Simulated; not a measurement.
# Sn2H: one candidate of a structure search, part 3 of 3

Where does this trial cell of Sn2H go when cell and atoms are let free, and does the end survive a random kick?

DFT PBE, scalar-relativistic, plane waves, PAW. The steps go on from the part before.

## 7. Final relaxation (after the kick)

Input file input.yaml:

```yaml
crystal:
  lattice:
    - [3.5108402472, 0.0, 0.0]
    - [0.0, 5.4547469043, 0.0]
    - [-0.040823811, 0.0, 6.3201290426]
  atoms:
    - { symbol: Sn, position: [0.2496979247, 0.75, 0.5629936726] }
    - { symbol: Sn, position: [0.7517547967, 0.75, 0.0335719825] }
    - { symbol: Sn, position: [0.7503020753, 0.25, 0.4370063274] }
    - { symbol: Sn, position: [0.2482452033, 0.25, 0.9664280175] }
    - { symbol: H, position: [0.2555613755, 0.75, 0.238750813] }
    - { symbol: H, position: [0.7444386245, 0.25, 0.761249187] }
basis:
  ecutwfc: 420
kpoints:
  mp_grid: { grid: [10, 8, 6] }
hamiltonian:
  xc: pbe
scf:
  occupations: { method: gaussian, width: 0.1 }
output:
  forces: true
  stress: true
  eigenvalues: true
relax:
  adjacent_minimum: "off"
  f_tol: 0.01
  max_steps: 80
  cell: { stress_tol: 0.05 }
```

Started as:

```sh
$ dft run input.yaml --threads 1 --pin off --max-ram 2560MiB --backend cpu --events-out ev --progress --plain --runs-dir out
```

What it wrote:

```text
Warning: RAYON_NUM_THREADS=1 ignored (pool sized by the plan → 1); use --threads N
Engine: dft, aarch64-unknown-linux-gnu
Pseudopotentials: kind: paw
Pseudopotential: Sn, paw, valence charge 14, recommended cutoff 420 eV (normal), Sn.paw
Pseudopotential: H, paw, valence charge 1, recommended cutoff 420 eV (normal), H.paw
Functional definition: PBE
  parameter kappa = 0.804
  parameter beta = 0.06672455060314922
  exchange = pbe_x(kappa = kappa, mu = beta*pi^2/3)
  correlation = pbe_c(beta = beta)
Crystal: 6 atoms, lattice volume = 121.035 Å³
Basis set: ecut = 420 eV, 2345 PW (Γ), exchange–correlation on 48×80×90 points (8 copies of the dense FFT grid, shifted against one another)
Bands: 35, of which v1, the nominal top of the filled ones, is band 29 counted from 1 (28 counted from 0)
Symmetry: 4 space group operations
Space group: P21/m (ITA 11), of the structure as read, at distance tolerance 4.9e-5 Å
k-points: 160 of 480
Non-local potential: Sn, projectors of the file, l = 0: 2, l = 1: 2, l = 2: 2, l = 3: 2
Non-local potential: H, projectors of the file, l = 0: 2, l = 1: 1
PAW form: soft (Blöchl's): semilocal exchange-correlation on the pseudo side does not see the compensation charge
PAW one-centre angular grid: Sn, 590 points (default); XC on 64 Gauss nodes
PAW one-centre angular grid: H, 110 points (default); XC on 64 Gauss nodes
Initial density: superposition of atomic densities (neutral atoms: chi_scale 0, normalization atom), corrected by the library's trained network
Initial wavefunctions: pseudopotential atomic-orbital guess
Functional: x = pbe(κ = 0.804, μ = 0.2195149727645171), c = pbe(β = 0.06672455060314922)
SCF iter   1: F=—  HF=-24126.868112 eV  |F-HF|=—  |Δ(HF+E_count)|=         —  Δρ=1.90e-3  dr2=1.12e-2  ethr=1.77e-3  ⟨swp⟩=7.0  Hψ=24367  notcnv=0
preconditioner: auto → Kerker (q_TF=auto, 2.413 Å⁻¹)  [metal: Δε(μ)=0.018 eV  Ē_g=18.651 eV  σ=0.100 eV  W_gap=0.10  n_scr=34 (ndim 8)  ℏωp=25.7 eV  f_vac=0.000  D(μ)=2.19/eV (n_scr^D=10)]
SCF iter   2: F=—  HF=-24126.864704 eV  |F-HF|=—  |Δ(HF+E_count)|=   3.41e-3  Δρ=1.26e-3  dr2=5.22e-3  ethr=1.93e-5  ⟨swp⟩=2.0  Hψ=9680  notcnv=0
SCF iter   3: F=—  HF=-24126.864268 eV  |F-HF|=—  |Δ(HF+E_count)|=   4.36e-4  Δρ=6.73e-4  dr2=6.64e-4  ethr=9.01e-6  ⟨swp⟩=2.3  Hψ=8979  notcnv=0
SCF iter   4: F=—  HF=-24126.864010 eV  |F-HF|=—  |Δ(HF+E_count)|=   2.58e-4  Δρ=3.57e-4  dr2=1.15e-4  ethr=1.14e-6  ⟨swp⟩=2.9  Hψ=9292  notcnv=0
SCF iter   5: F=—  HF=-24126.863966 eV  |F-HF|=—  |Δ(HF+E_count)|=   4.39e-5  Δρ=7.86e-5  dr2=5.45e-6  ethr=1.99e-7  ⟨swp⟩=2.0  Hψ=10058  notcnv=0
SCF iter   6: F=—  HF=-24126.863965 eV  |F-HF|=—  |Δ(HF+E_count)|=   1.23e-6  Δρ=4.32e-5  dr2=1.40e-6  ethr=9.39e-9  ⟨swp⟩=2.0  Hψ=9954  notcnv=0
SCF iter   7: F=-24126.863964 eV  HF=-24126.863964 eV  |F-HF|=7.65e-8  |Δ(HF+E_count)|=   8.13e-7  Δρ=1.04e-5  dr2=9.60e-8  ethr=1.72e-10  ⟨swp⟩=7.7  Hψ=28595  notcnv=0
SCF 1 converged in 7 iterations: F = -24126.863964 eV  dr2 = 9.60e-8
relax step   1: F+E_penalty+E_count = -24126.86396432 eV  Δ(F+E_penalty+E_count) = +0.000e0 eV  max|allowed force component| = 5.803e-2 eV/Å  Δτ_max = 0.0000 Å  P = +0.347 GPa  Ω = 121.035 Å³  (7 SCF iters, dr2 threshold 1.00e-7 eV, accepted)
Crystal: 6 atoms, lattice volume = 126.002 Å³
Basis set: ecut = 420 eV, 2465 PW (Γ), exchange–correlation on 48×80×90 points (8 copies of the dense FFT grid, shifted against one another)
Initial density: handed on by an earlier stage of this run
Initial wavefunctions: those handed on with the density
iter 1 solved again at ethr=6.93e-5 eV; its pass at ethr=3.10e-3 eV (dr2=4.02e-2 eV) is discarded
SCF iter   1: F=—  HF=-24126.849749 eV  |F-HF|=—  |Δ(HF+E_count)|=         —  Δρ=5.64e-3  dr2=4.04e-2  ethr=6.93e-5  ⟨swp⟩=1.9  Hψ=32164  notcnv=0
preconditioner: auto → Kerker (q_TF=auto, 2.397 Å⁻¹)  [metal: Δε(μ)=0.031 eV  Ē_g=18.566 eV  σ=0.100 eV  W_gap=0.17  n_scr=34 (ndim 8)  ℏωp=25.2 eV  f_vac=0.000  D(μ)=2.04/eV (n_scr^D=8)]
SCF iter   2: F=—  HF=-24126.843627 eV  |F-HF|=—  |Δ(HF+E_count)|=   6.12e-3  Δρ=3.53e-3  dr2=1.74e-2  ethr=6.93e-5  ⟨swp⟩=1.0  Hψ=5600  notcnv=0
SCF iter   3: F=—  HF=-24126.839204 eV  |F-HF|=—  |Δ(HF+E_count)|=   4.42e-3  Δρ=3.80e-4  dr2=1.23e-4  ethr=3.00e-5  ⟨swp⟩=2.0  Hψ=6975  notcnv=0
SCF iter   4: F=—  HF=-24126.839292 eV  |F-HF|=—  |Δ(HF+E_count)|=   8.80e-5  Δρ=1.48e-4  dr2=2.70e-5  ethr=2.13e-7  ⟨swp⟩=2.2  Hψ=10230  notcnv=0
SCF iter   5: F=—  HF=-24126.839300 eV  |F-HF|=—  |Δ(HF+E_count)|=   8.18e-6  Δρ=2.91e-5  dr2=1.31e-6  ethr=4.66e-8  ⟨swp⟩=3.0  Hψ=10497  notcnv=0
SCF iter   6: F=-24126.839300 eV  HF=-24126.839300 eV  |F-HF|=1.96e-8  |Δ(HF+E_count)|=   7.54e-8  Δρ=9.89e-6  dr2=1.69e-7  ethr=1.03e-9  ⟨swp⟩=7.2  Hψ=23178  notcnv=0
SCF 2 converged in 6 iterations: F = -24126.839300 eV  dr2 = 1.69e-7
relax step   2: F+E_penalty+E_count = -24126.83930030 eV  Δ(F+E_penalty+E_count) = +2.466e-2 eV  max|allowed force component| = 9.638e-2 eV/Å  Δτ_max = 0.1696 Å  P = -1.105 GPa  Ω = 126.002 Å³  energy of the carried Pulay correction = -2.064e-3 eV  (6 SCF iters, dr2 threshold 6.00e-7 eV, rejected (line search))
Crystal: 6 atoms, lattice volume = 122.068 Å³
Basis set: ecut = 420 eV, 2369 PW (Γ), exchange–correlation on 48×80×90 points (8 copies of the dense FFT grid, shifted against one another)
iter 1 solved again at ethr=2.96e-5 eV; its pass at ethr=3.10e-3 eV (dr2=1.71e-2 eV) is discarded
SCF iter   1: F=—  HF=-24126.877256 eV  |F-HF|=—  |Δ(HF+E_count)|=         —  Δρ=3.78e-3  dr2=1.74e-2  ethr=2.96e-5  ⟨swp⟩=2.0  Hψ=31558  notcnv=0
preconditioner: auto → Kerker (q_TF=auto, 2.410 Å⁻¹)  [metal: Δε(μ)=0.013 eV  Ē_g=18.628 eV  σ=0.100 eV  W_gap=0.07  n_scr=34 (ndim 8)  ℏωp=25.6 eV  f_vac=0.000  D(μ)=2.09/eV (n_scr^D=8)]
SCF iter   2: F=—  HF=-24126.874594 eV  |F-HF|=—  |Δ(HF+E_count)|=   2.66e-3  Δρ=2.35e-3  dr2=7.36e-3  ethr=2.96e-5  ⟨swp⟩=1.0  Hψ=5600  notcnv=0
SCF iter   3: F=—  HF=-24126.872781 eV  |F-HF|=—  |Δ(HF+E_count)|=   1.81e-3  Δρ=2.71e-4  dr2=7.28e-5  ethr=1.27e-5  ⟨swp⟩=2.0  Hψ=6987  notcnv=0
SCF iter   4: F=—  HF=-24126.872818 eV  |F-HF|=—  |Δ(HF+E_count)|=   3.66e-5  Δρ=8.82e-5  dr2=1.14e-5  ethr=1.25e-7  ⟨swp⟩=2.6  Hψ=9748  notcnv=0
SCF iter   5: F=—  HF=-24126.872823 eV  |F-HF|=—  |Δ(HF+E_count)|=   4.80e-6  Δρ=2.01e-5  dr2=8.28e-7  ethr=1.97e-8  ⟨swp⟩=2.9  Hψ=10293  notcnv=0
SCF iter   6: F=—  HF=-24126.872821 eV  |F-HF|=—  |Δ(HF+E_count)|=   1.45e-6  Δρ=6.63e-6  dr2=8.10e-8  ethr=1.43e-9  ⟨swp⟩=3.0  Hψ=10542  notcnv=0
SCF iter   7: F=—  HF=-24126.872821 eV  |F-HF|=—  |Δ(HF+E_count)|=   2.44e-9  Δρ=2.07e-6  dr2=6.49e-9  ethr=1.40e-10  ⟨swp⟩=3.0  Hψ=10388  notcnv=0
SCF iter   8: F=—  HF=-24126.872821 eV  |F-HF|=—  |Δ(HF+E_count)|=   1.46e-9  Δρ=6.65e-7  dr2=5.92e-10  ethr=1.12e-11  ⟨swp⟩=2.1  Hψ=9082  notcnv=0
SCF iter   9: F=-24126.872821 eV  HF=-24126.872821 eV  |F-HF|=3.64e-12  |Δ(HF+E_count)|=  1.46e-10  Δρ=1.49e-7  dr2=3.67e-11  ethr=1.00e-12  ⟨swp⟩=5.1  Hψ=21639  notcnv=0
SCF 3 converged in 9 iterations: F = -24126.872821 eV  dr2 = 3.67e-11
relax step   3: F+E_penalty+E_count = -24126.87282122 eV  Δ(F+E_penalty+E_count) = -8.857e-3 eV  max|allowed force component| = 2.417e-2 eV/Å  Δτ_max = 0.0535 Å  P = +0.100 GPa  Ω = 122.068 Å³  energy of the carried Pulay correction = -4.362e-4 eV  (9 SCF iters, accepted)
[... 10 lines left out ...]
relax step   4: F+E_penalty+E_count = -24126.87377653 eV  Δ(F+E_penalty+E_count) = -9.553e-4 eV  max|allowed force component| = 1.167e-2 eV/Å  Δτ_max = 0.0203 Å  P = +0.067 GPa  Ω = 122.322 Å³  energy of the carried Pulay correction = -5.428e-4 eV  (5 SCF iters, dr2 threshold 8.95e-8 eV, accepted)
[... 11 lines left out ...]
relax step   5: F+E_penalty+E_count = -24126.87080512 eV  Δ(F+E_penalty+E_count) = +2.971e-3 eV  max|allowed force component| = 7.165e-2 eV/Å  Δτ_max = 0.1392 Å  P = -0.133 GPa  Ω = 123.873 Å³  energy of the carried Pulay correction = -1.189e-3 eV  (6 SCF iters, dr2 threshold 9.35e-8 eV, rejected (line search))
[... 15 lines left out ...]
relax step   6: F+E_penalty+E_count = -24126.87522650 eV  Δ(F+E_penalty+E_count) = -1.450e-3 eV  max|allowed force component| = 1.519e-2 eV/Å  Δτ_max = 0.0454 Å  P = -0.008 GPa  Ω = 122.926 Å³  energy of the carried Pulay correction = -7.956e-4 eV  (9 SCF iters, accepted)
[... 10 lines left out ...]
relax step   7: F+E_penalty+E_count = -24126.87602027 eV  Δ(F+E_penalty+E_count) = -7.938e-4 eV  max|allowed force component| = 2.858e-2 eV/Å  Δτ_max = 0.0378 Å  P = +0.101 GPa  Ω = 123.051 Å³  energy of the carried Pulay correction = -8.476e-4 eV  (6 SCF iters, dr2 threshold 1.78e-8 eV, accepted)
[... 11 lines left out ...]
relax step   8: F+E_penalty+E_count = -24126.86812707 eV  Δ(F+E_penalty+E_count) = +7.893e-3 eV  max|allowed force component| = 9.793e-2 eV/Å  Δτ_max = 0.1118 Å  P = -0.194 GPa  Ω = 123.890 Å³  energy of the carried Pulay correction = -1.196e-3 eV  (6 SCF iters, dr2 threshold 1.19e-7 eV, rejected (line search))
[... 14 lines left out ...]
relax step   9: F+E_penalty+E_count = -24126.87841481 eV  Δ(F+E_penalty+E_count) = -2.395e-3 eV  max|allowed force component| = 3.365e-2 eV/Å  Δτ_max = 0.0545 Å  P = -0.152 GPa  Ω = 124.027 Å³  energy of the carried Pulay correction = -1.253e-3 eV  (9 SCF iters, accepted)
Crystal: 6 atoms, lattice volume = 123.188 Å³
iter 1 solved again at ethr=3.64e-6 eV; its pass at ethr=3.10e-3 eV (dr2=2.11e-3 eV) is discarded
SCF iter   1: F=—  HF=-24126.882931 eV  |F-HF|=—  |Δ(HF+E_count)|=         —  Δρ=1.50e-3  dr2=2.17e-3  ethr=3.64e-6  ⟨swp⟩=2.0  Hψ=31482  notcnv=0
preconditioner: auto → Kerker (q_TF=auto, 2.406 Å⁻¹)  [metal: Δε(μ)=0.014 eV  Ē_g=18.648 eV  σ=0.100 eV  W_gap=0.08  n_scr=34 (ndim 8)  ℏωp=25.5 eV  f_vac=0.000  D(μ)=1.89/eV (n_scr^D=8)]
SCF iter   2: F=—  HF=-24126.882948 eV  |F-HF|=—  |Δ(HF+E_count)|=   1.69e-5  Δρ=9.51e-4  dr2=9.34e-4  ethr=3.64e-6  ⟨swp⟩=1.0  Hψ=5601  notcnv=0
SCF iter   3: F=—  HF=-24126.882963 eV  |F-HF|=—  |Δ(HF+E_count)|=   1.48e-5  Δρ=9.80e-5  dr2=1.58e-5  ethr=1.61e-6  ⟨swp⟩=1.9  Hψ=6805  notcnv=0
SCF iter   4: F=—  HF=-24126.882961 eV  |F-HF|=—  |Δ(HF+E_count)|=   1.94e-6  Δρ=3.78e-5  dr2=2.67e-6  ethr=2.72e-8  ⟨swp⟩=3.0  Hψ=10154  notcnv=0
SCF iter   5: F=-24126.882961 eV  HF=-24126.882961 eV  |F-HF|=4.81e-8  |Δ(HF+E_count)|=   8.21e-8  Δρ=9.65e-6  dr2=1.39e-7  ethr=2.47e-10  ⟨swp⟩=5.5  Hψ=27306  notcnv=0
SCF 10 converged in 5 iterations: F = -24126.882961 eV  dr2 = 1.39e-7
relax step  10: F+E_penalty+E_count = -24126.88296062 eV  Δ(F+E_penalty+E_count) = -4.546e-3 eV  max|allowed force component| = 3.140e-2 eV/Å  Δτ_max = 0.0549 Å  P = +0.285 GPa  Ω = 123.188 Å³  energy of the carried Pulay correction = -9.048e-4 eV  (5 SCF iters, dr2 threshold 1.43e-7 eV, accepted)
Step cancelled. What follows is not a result of the run: it is the report of the last solve that finished, which converged after 5 SCF iterations.
Free energy (F): -24126.882961 eV
Harris-Foulkes:  -24126.882961 eV  (|F-HF|=4.81e-8)
Internal energy: -24126.873460 eV  (E = F + TS)
E sigma→0 (E₀):  -24126.878210 eV
Entropy (-TS):   -0.009500 eV (-1.583 meV/atom)
Fermi energy:    9.487857 eV
--- Per-component energies (eV) ---
  E_band       = -394.373647
  E_kinetic    = 768.834429
  E_local      = -3614.661871  (includes V_loc(G=0)·N_el)
  E_nonlocal   = -127.952554
  E_hartree    = 2199.529720
  E_xc         = -1548.306162
  E_vxc        = -406.907508  (∫ρ·V_xc dr)
  E_paw        = -16540.336765  (= ΣΔE_a)
  E_vpaw       = -1412.734328  (= ΣTr[D̂ρ^β])
  E_aug_tail   = -0.002285  (compensation charges beyond the density's cutoff)
  E_ewald      = -5263.977972
  E_smearing   = -0.009500  (= −TS)
  E_closure    = 0.000000  (closes the sum)
  Σ components = -24126.882961   (vs F -24126.882961, Δ=0.00e0)
--- Forces (eV/Å), atoms counted from 1 ---
  atom   1  Sn     0.00857354     0.00000000    -0.01174724
  atom   2  Sn     0.03140102    -0.00000000     0.00999766
  atom   3  Sn    -0.00857354    -0.00000000     0.01174724
  atom   4  Sn    -0.03140102     0.00000000    -0.00999766
  atom   5  H     -0.02130999    -0.00000000     0.01654325
  atom   6  H      0.02130999     0.00000000    -0.01654325
  max |Σ_I F_I| component: 3.47e-18 eV/Å
--- Stress (GPa, compression-positive) ---
        0.189508      -0.000000      -0.112216
       -0.000000       0.299276      -0.000000
       -0.112218      -0.000000       0.165413
  P = ⅓ Tr σ = 0.2181 GPa (2.181 kbar)
--- Band table (eV; the first three rows and the last of 160) ---
  k-point 0: bands = ["-12.1676", "-12.1580", "-12.1176", "-12.1097", "-12.1010", "-12.0898", "-12.0640", "-12.0474", "-12.0293", "-12.0216", "-12.0198", "-12.0087", "-11.9860", "-11.9648", "-11.9445", "-11.9417", "-11.9359", "-11.9331", "-11.9172", "-11.8663", "-1.5755", "1.4846", "1.8085", "3.6008", "5.3255", "5.7592", "5.9573", "7.6638", "11.5776", "11.7466", "12.7023", "13.1328", "13.5949", "14.0335", "14.9465"]
  k-point 1: bands = ["-12.1673", "-12.1572", "-12.1175", "-12.1081", "-12.1006", "-12.0891", "-12.0642", "-12.0457", "-12.0269", "-12.0210", "-12.0197", "-12.0090", "-11.9856", "-11.9667", "-11.9453", "-11.9433", "-11.9347", "-11.9341", "-11.9214", "-11.8663", "-1.4759", "0.8441", "2.1434", "3.9924", "5.0330", "5.4243", "7.0454", "7.3906", "11.5387", "11.7329", "12.1976", "12.5453", "13.3096", "14.5249", "15.0330"]
  k-point 2: bands = ["-12.1666", "-12.1556", "-12.1174", "-12.1047", "-12.0994", "-12.0884", "-12.0647", "-12.0426", "-12.0242", "-12.0196", "-12.0159", "-12.0096", "-11.9840", "-11.9705", "-11.9478", "-11.9464", "-11.9361", "-11.9330", "-11.9307", "-11.8663", "-1.1816", "0.0390", "2.5072", "3.6710", "5.7097", "5.8133", "6.8200", "8.1468", "9.8630", "11.6898", "12.0349", "12.9662", "13.2942", "14.0122", "14.8964"]
  k-point 159: bands = ["-12.1733", "-12.1733", "-12.1490", "-12.1490", "-12.0667", "-12.0667", "-12.0569", "-12.0569", "-12.0281", "-12.0281", "-11.9731", "-11.9731", "-11.9496", "-11.9496", "-11.9346", "-11.9346", "-11.9215", "-11.9215", "-11.8687", "-11.8687", "2.5006", "2.5006", "3.4630", "3.4630", "4.2856", "4.2856", "5.8302", "5.8302", "9.8955", "9.8955", "11.7999", "11.7999", "11.9240", "11.9240", "13.3161"]
End of that report.
Error: SIGTERM received: cancelled by the caller after 10 completed ionic steps
```

Wall time 6.9 min (1 thread of Arm Neoverse V1, shared host).

It was stopped at the time limit.

## 8. Outcome

The summary covers parts 1 to 3. Changes of volume or cell count from the first structure of part 1.

| quantity | value |
| --- | --- |
| symmetry at the first end (tolerance 0.05 Å) | space group P-3m1 (No. 164) |
| conventional cell | a = 3.459 Å, b = 3.459 Å, c = 5.679 Å, α = 90.00°, β = 90.00°, γ = 120.00° |
| volume | 19.61 Å³/atom |
| energy over the elements (uncorrected; H, N, O, F and Cl as molecules), grey Sn | +0.39 eV/atom |
| gap on the mesh | none (metal) |

What this shows: The space group P-3m1 (No. 164) is kept, and the volume per atom grows by 0.9 % from the first guess. The formation energy is positive, so the separate elements lie lower. The kicked cell fell well below the first end on the coarse mesh, so that end is a saddle point or a shallow minimum.
